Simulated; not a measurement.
# TiSi2: response to strain, part 2 of 2

TiSi2 is deformed so: equal xy, yz and zx engineering shear strains of +3 %. What stress and forces result, by LAPW, PAW and all-electron datasets made for the crystal?

DFT PBEsol; a database cell (COD). «Crystal datasets» are all-electron PAW datasets made for this crystal.

**5. Datasets made for this crystal**

input.yaml reads:

```yaml
crystal:
  lattice:
    - [0.1256925, 4.1819225, 4.32327]
    - [2.4504225, 0.09972, 4.2972975]
    - [2.44827, 4.1537975, 0.0975675]
  atoms:
    - { symbol: Ti, position: [0.75, 0.75, 0.75] }
    - { symbol: Ti, position: [0.5, 0.5, 0.5] }
    - { symbol: Si, position: [0.083, 0.417, 0.083] }
    - { symbol: Si, position: [0.417, 0.083, 0.417] }
    - { symbol: Si, position: [0.167, 0.833, 0.167] }
    - { symbol: Si, position: [0.833, 0.167, 0.833] }
kpoints:
  mp_grid: { grid: [8, 8, 8] }
scf:
  occupations: { method: fermi_dirac, width: 0.08 }
hamiltonian:
  xc: pbesol
  pseudopotentials: { kind: all_electron, datasets: crystal }
output:
  forces: true
  stress: true
  eigenvalues: true
  efg: { contact_densities: true }
```

On the command line:

```console
$ dft run input.yaml --threads 2 --pin off --max-ram 8192MiB --backend cpu --events-out ev --progress --plain --runs-dir out
```

Standard output:

```text
hamiltonian.pseudopotentials.datasets: crystal makes datasets for this crystal and solves the spheres of its atoms anew in each pass: cutoff 260.0 eV, the density's 1040.0 eV; for an error of 0.50 meV an atom under PBE, 3.0 meV for the cell; an energy difference from a run of another recipe may be off by several times the error for the cell, under r2SCAN by more, where some 0.1 meV an atom stays at smaller errors; Si in spheres of 1.122 Å, 4 of its electrons in bands, 8 on its site; Ti in spheres of 1.376 Å, 4 of its electrons in bands, 8 on its site; only band paths and densities of states list, in semicore columns, the levels of the semicore shells that are solved separately: 2s of Si, 2p of Si, 3s of Ti, 3p of Ti
Engine: dft
Pseudopotentials: kind: all_electron
Pseudopotential: Ti, paw, valence charge 12, recommended cutoff 260 eV (normal), Koelling and Harmon's equation, gaussian nucleus
Pseudopotential: Si, paw, valence charge 12, recommended cutoff 260 eV (normal), Koelling and Harmon's equation, gaussian nucleus
Functional definition: PBEsol
  exchange = pbesol_x
  correlation = pbesol_c
Crystal: 6 atoms, lattice volume = 83.705 Å³
Basis set: ecut = 260 eV, 803 PW (Γ), exchange–correlation on 64×54×54 points (8 copies of the dense FFT grid, shifted against one another)
Bands: 18, of which v1, the nominal top of the filled ones, is band 12 counted from 1 (11 counted from 0)
Symmetry: 2 space group operations
Space group: P-1 (ITA 2), of the structure as read, at distance tolerance 4.4e-5 Å
k-points: 260 of 512
Non-local potential: Ti, projectors of the file, l = 0: 1, l = 1: 1, l = 2: 2
Non-local potential: Si, projectors of the file, l = 0: 1, l = 1: 1
PAW form: soft (Blöchl's): semilocal exchange-correlation on the pseudo side does not see the compensation charge
PAW one-centre angular grid: Ti, 590 points (default); XC on its mesh's 1951 points in the sphere
PAW one-centre angular grid: Si, 110 points (default); XC on its mesh's 1933 points in the sphere
Initial density: superposition of atomic densities (neutral atoms: chi_scale 0, normalization atom)
Initial wavefunctions: pseudopotential atomic-orbital guess
Functional: x = pbesol(κ = 0.804, μ = 0.12345679012345678), c = pbesol(β = 0.046)
iter 1 solved again at ethr=5.32e-3 eV; its pass at ethr=1.00e-1 eV (dr2=1.28e0 eV) is discarded
SCF iter   1: F=—  HF=-77931.312414 eV  |F-HF|=—  |Δ(HF+E_count)|=         —  Δρ=3.98e-2  dr2=1.27e0  ethr=5.32e-3  ⟨swp⟩=3.7  Hψ=31910  notcnv=0
preconditioner: auto → Kerker (q_TF=auto, 2.215 Å⁻¹)  [metal: Δε(μ)=0.003 eV  Ē_g=6.550 eV  σ=0.080 eV  W_gap=0.01  n_scr=16 (ndim 8)  ℏωp=19.9 eV  f_vac=0.000  D(μ)=1.96/eV (n_scr^D=12)]
SCF iter   2: F=—  HF=-77931.130855 eV  |F-HF|=—  |Δ(HF+E_count)|=   1.82e-1  Δρ=2.17e-2  dr2=4.87e-1  ethr=5.28e-3  ⟨swp⟩=2.1  Hψ=9382  notcnv=0  defer=2
iter 3 solved again at ethr=1.80e-4 eV; its pass at ethr=2.03e-3 eV (dr2=4.33e-2 eV) is discarded
SCF iter   3: F=—  HF=-77930.954760 eV  |F-HF|=—  |Δ(HF+E_count)|=   1.76e-1  Δρ=7.18e-3  dr2=3.84e-2  ethr=1.80e-4  ⟨swp⟩=4.0  Hψ=23187  notcnv=0  defer=66
eigensolver tolerance schedule: the retry pair's looser diagonalisation over-reported the residual by 0.13 of it (diagonalisation noise at 0.14 of the residual, at the tolerance the schedule requests for it); recorded, not acted on — ethr = c·dr2/N_el stays at c = 1.0e-1
SCF iter   4: F=—  HF=-77930.944746 eV  |F-HF|=—  |Δ(HF+E_count)|=   1.00e-2  Δρ=2.33e-3  dr2=4.40e-3  ethr=1.60e-4  ⟨swp⟩=3.1  Hψ=10240  notcnv=0  defer=11
SCF iter   5: F=—  HF=-77930.944101 eV  |F-HF|=—  |Δ(HF+E_count)|=   6.45e-4  Δρ=1.25e-3  dr2=2.24e-3  ethr=1.83e-5  ⟨swp⟩=3.6  Hψ=10047  notcnv=0  defer=8
SCF iter   6: F=—  HF=-77930.943627 eV  |F-HF|=—  |Δ(HF+E_count)|=   4.74e-4  Δρ=1.55e-4  dr2=2.07e-5  ethr=9.35e-6  ⟨swp⟩=3.3  Hψ=11395  notcnv=0  defer=8
SCF iter   7: F=—  HF=-77930.943652 eV  |F-HF|=—  |Δ(HF+E_count)|=   2.51e-5  Δρ=1.39e-4  dr2=2.94e-5  ethr=8.61e-8  ⟨swp⟩=4.6  Hψ=14288  notcnv=0  defer=3
SCF iter   8: F=—  HF=-77930.943646 eV  |F-HF|=—  |Δ(HF+E_count)|=   5.44e-6  Δρ=3.48e-5  dr2=1.64e-6  ethr=8.61e-8  ⟨swp⟩=4.0  Hψ=10758  notcnv=0  defer=1
SCF iter   9: F=—  HF=-77930.943646 eV  |F-HF|=—  |Δ(HF+E_count)|=   3.33e-7  Δρ=1.32e-5  dr2=2.73e-7  ethr=6.82e-9  ⟨swp⟩=2.5  Hψ=8206  notcnv=0  defer=1
SCF iter  10: F=-77930.943646 eV  HF=-77930.943646 eV  |F-HF|=9.31e-10  |Δ(HF+E_count)|=   9.50e-9  Δρ=1.42e-6  dr2=1.11e-9  ethr=1.14e-9  ⟨swp⟩=3.6  Hψ=9848  notcnv=0  defer=1
SCF 1 converged in 10 iterations: F = -77930.943647 eV  dr2 = 1.11e-9
  Residual-converged pass: ⟨swp⟩=5.0  Hψ=14586  notcnv=0  max |occ|·‖R‖ = 6.6e-6 eV (tolerance 6.7e-6 eV)  dr2=1.28e-9  dr2_onsite=1.56e-9  max |Δocc| = 1.8e-8
SCF converged after 10 iterations
Free energy (F): -77930.943647 eV
Harris-Foulkes:  -77930.943647 eV  (|F-HF|=9.31e-10)
Internal energy: -77930.899327 eV  (E = F + TS)
E sigma→0 (E₀):  -77930.921487 eV
Entropy (-TS):   -0.044320 eV (-7.387 meV/atom)
Past the cutoff: the bands carry plane waves up to 1.75 times it, of which those up to 1.5 times it add -0.000157 eV an atom, each by itself; the spheres take 0.000064 eV an atom off the energy for waves past 1.75 times it
By the cutoff:   a pressure is off by up to 0.006 GPa (1.2 times the spheres' own share and the shells' term, over an atom's volume, and 0.004 GPa: a bound that held against runs at twice the plane waves)
Past the cutoffs: a stress includes 0.0015 GPa for waves and charges beyond them, in addition to the slope of what the spheres take
In the spheres:  the bands' charges fall short by 1.1e-7 e at most (sound up to 1e-3), those of shells solved beside the bands by 3.9e-6 e (sound up to 5e-4)
Fermi energy:    13.952523 eV
--- Per-component energies (eV) ---
  The terms above E_closure are by the made datasets' own strengths, without shells solved beside the bands.
--- Forces (eV/Å), atoms counted from 1 ---
  atom   1  Ti     0.18539531     0.18957473     0.14046907
  atom   2  Ti    -0.18539531    -0.18957473    -0.14046907
  atom   3  Si     0.06503557     0.26257927    -0.03929664
  atom   4  Si     0.09843693    -0.07980274     0.10256171
  atom   5  Si    -0.06503557    -0.26257927     0.03929664
  atom   6  Si    -0.09843693     0.07980274    -0.10256171
  max |Σ_I F_I| component: 1.39e-17 eV/Å
--- Stress (GPa, compression-positive) ---
       -0.595678      -3.856018      -4.633256
       -3.856018      -1.911830      -2.795450
       -4.633256      -2.795450      -1.465862
  P = ⅓ Tr σ = -1.3245 GPa (-13.245 kbar)
  It holds what live shells' own plane waves past their cutoff add
--- PAW observables at the nuclei: V_zz in 10²¹ V/m², potentials from the cell's mean, atoms counted from 1 ---
  atom   1  Ti V_zz =    +1.821312   η = 0.6171   by run symmetry: allowed
            electrostatic potential = -2530.281456 V   contact ρ = 56682.759770 e/Å³
  atom   2  Ti V_zz =    +1.821312   η = 0.6171   by run symmetry: allowed
            electrostatic potential = -2530.281456 V   contact ρ = 56682.759770 e/Å³
  atom   3  Si V_zz =    -3.801259   η = 0.3490   by run symmetry: allowed
            electrostatic potential = -1363.183848 V   contact ρ = 12772.593279 e/Å³
  atom   4  Si V_zz =    -2.973159   η = 0.2199   by run symmetry: allowed
            electrostatic potential = -1363.125653 V   contact ρ = 12772.387545 e/Å³
  atom   5  Si V_zz =    -3.801259   η = 0.3490   by run symmetry: allowed
            electrostatic potential = -1363.183848 V   contact ρ = 12772.593279 e/Å³
  atom   6  Si V_zz =    -2.973159   η = 0.2199   by run symmetry: allowed
            electrostatic potential = -1363.125653 V   contact ρ = 12772.387545 e/Å³
--- Band table (eV; the first three rows and the last of 260) ---
  k-point 0: bands = ["1.3663", "7.1024", "8.2279", "8.6105", "9.1016", "10.0145", "10.2507", "11.2698", "11.6505", "12.0879", "12.2650", "12.4846", "13.0115", "15.9582", "17.0506", "17.1560"]
  k-point 1: bands = ["1.5343", "6.9043", "7.6225", "8.3174", "9.3936", "10.3010", "10.4037", "11.2838", "11.5874", "11.9728", "12.5426", "12.7955", "12.9778", "15.7553", "16.9180", "17.0587"]
  k-point 2: bands = ["2.0231", "6.3966", "6.6218", "8.0731", "9.2318", "10.1726", "10.9589", "11.1506", "12.1803", "12.4943", "12.7762", "12.9325", "13.5482", "15.2814", "16.6124", "16.6557"]
  k-point 259: bands = ["3.2174", "4.4223", "6.3764", "8.2562", "9.0368", "9.4178", "11.3850", "11.4827", "11.8507", "12.7641", "13.9656", "14.0363", "14.8276", "15.1916", "15.8296", "15.9680"]
```

It took 42 s on 2 threads of Arm Neoverse V2, shared host; peak memory 1.5 GiB.

This run gives: pressure -1.32 GPa; no gap; largest force 0.300 eV/Å; Vzz Ti1 1.82 (η = 0.62), Si3 -3.80 (η = 0.35), Si4 -2.97 (η = 0.22) (10²¹ V/m²).

**6. Side by side**

Stress (GPa, compression positive):

| method | xx | yy | zz | yz | xz | xy |
| --- | --- | --- | --- | --- | --- | --- |
| LAPW | -0.59 | -1.91 | -1.47 | -2.80 | -4.63 | -3.86 |
| PAW | -0.60 | -1.92 | -1.45 | -2.80 | -4.64 | -3.86 |
| crystal datasets | -0.60 | -1.91 | -1.47 | -2.80 | -4.63 | -3.86 |

Forces (eV/Å):

| atom | LAPW x | LAPW y | LAPW z | PAW x | PAW y | PAW z | crystal datasets x | crystal datasets y | crystal datasets z |
| --- | --- | --- | --- | --- | --- | --- | --- | --- | --- |
| Ti1 | 0.185 | 0.190 | 0.140 | 0.185 | 0.189 | 0.140 | 0.185 | 0.190 | 0.140 |
| Ti2 | -0.185 | -0.190 | -0.140 | -0.185 | -0.189 | -0.140 | -0.185 | -0.190 | -0.140 |
| Si3 | 0.065 | 0.263 | -0.039 | 0.065 | 0.263 | -0.039 | 0.065 | 0.263 | -0.039 |
| Si4 | 0.098 | -0.080 | 0.103 | 0.099 | -0.080 | 0.103 | 0.098 | -0.080 | 0.103 |
| Si5 | -0.065 | -0.263 | 0.039 | -0.065 | -0.263 | 0.039 | -0.065 | -0.263 | 0.039 |
| Si6 | -0.098 | 0.080 | -0.103 | -0.099 | 0.080 | -0.103 | -0.098 | 0.080 | -0.103 |

| method | pressure (GPa) | largest force (eV/Å) | Vzz Ti1 (10²¹ V/m²) | Vzz Si3 (10²¹ V/m²) | Vzz Si4 (10²¹ V/m²) | SCF cycles, all passes |
| --- | --- | --- | --- | --- | --- | --- |
| LAPW | -1.32 | 0.300 | – | – | – | 9 |
| PAW | -1.32 | 0.300 | 1.81 | -3.83 | -2.99 | 6 |
| crystal datasets | -1.32 | 0.300 | 1.82 | -3.80 | -2.97 | 10 |

**7. What came out**

What follows sums up all 2 parts.

```
                                 quantity                                              value
                                 pressure  LAPW -1.32, PAW -1.32, crystal datasets -1.32 GPa
largest shear or deviatoric stress (LAPW)                                           4.63 GPa
```

The largest part of the stress beyond the pressure is 4.63 GPa in size, in the xz component; the atoms are carried along and not relaxed. No run of the undeformed cell stands beside it, so the pressure holds what the given cell had before the change. PAW: stress within 0.02 GPa of LAPW, forces within 1 meV/Å. Crystal datasets: stress within 0.01 GPa of LAPW, forces within 1 meV/Å.
